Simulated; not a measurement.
# ZrO2: the cost of one run


## 1. The structure to begin with

Symmetry: I4_1/amd, No. 141, tetragonal system. Conventional cell: a = 3.797 Å, b = 3.797 Å, c = 9.662 Å, α = 90.00°, β = 90.00°, γ = 90.00°. Ti (site symmetry -4m2) is surrounded by 6 O at 1.95 to 1.99 Å. O (site symmetry 2mm) has 3 Ti at 1.95 to 1.99 Å as nearest neighbours.

As a file:

```cif
data_structure
_symmetry_space_group_name_H-M 'P 1'
_symmetry_Int_Tables_number 1
_cell_length_a 5.5269
_cell_length_b 5.5269
_cell_length_c 5.5269
_cell_angle_alpha 139.824
_cell_angle_beta 139.824
_cell_angle_gamma 58.121
_cell_volume 69.64
loop_
_atom_site_label
_atom_site_type_symbol
_atom_site_fract_x
_atom_site_fract_y
_atom_site_fract_z
_atom_site_occupancy
Ti1 Ti 0.00000 0.00000 0.00000 1
Ti2 Ti 0.75000 0.25000 0.50000 1
O1 O 0.95612 0.45612 0.50000 1
O2 O 0.20612 0.20612 0.00000 1
O3 O 0.54388 0.04388 0.50000 1
O4 O 0.79388 0.79388 0.00000 1
```

It goes back to an entry of the Materials Project.

This cell was relaxed beforehand with the same method: volume 11.61 Å³/atom, gap on the mesh 3.13 eV.

## 2. Swap Ti → Zr

The start of ZrO2: fractional positions of relaxed TiO2, cell scaled by 1.033, a guess from tabulated radii.

## 3. Probe: one point at the start (ZrO2)

input.yaml reads:

```yaml
crystal:
  lattice:
    - [-1.9601033215, 1.9601033215, 4.9884460379]
    - [1.9601033215, -1.9601033215, 4.9884460379]
    - [1.9601033215, 1.9601033215, -4.9884460379]
  atoms:
    - { symbol: Zr, position: [0.0, 0.0, 0.0] }
    - { symbol: Zr, position: [0.75, 0.25, 0.5] }
    - { symbol: O, position: [0.9561225872, 0.4561225872, 0.5] }
    - { symbol: O, position: [0.2061225872, 0.2061225872, 0.0] }
    - { symbol: O, position: [0.5438774128, 0.0438774128, 0.5] }
    - { symbol: O, position: [0.7938774128, 0.7938774128, 0.0] }
basis:
  ecutwfc: 500
kpoints:
  mp_grid: { grid: [6, 6, 6] }
hamiltonian:
  xc: r2scan
scf:
  occupations: { method: gaussian, width: 0.1 }
output:
  forces: true
  stress: true
  eigenvalues: true
```

Run with:

```
$ dft run input.yaml --threads 1 --pin off --max-ram 2560MiB --backend cpu --events-out ev --progress --plain --runs-dir out
```

**Question.** How long does this run take on 1 thread of Oxide Virtual Turin-like (Zen 5), shared host, and how much memory does it need?

About 12 s, with a peak of 0.59 GiB.
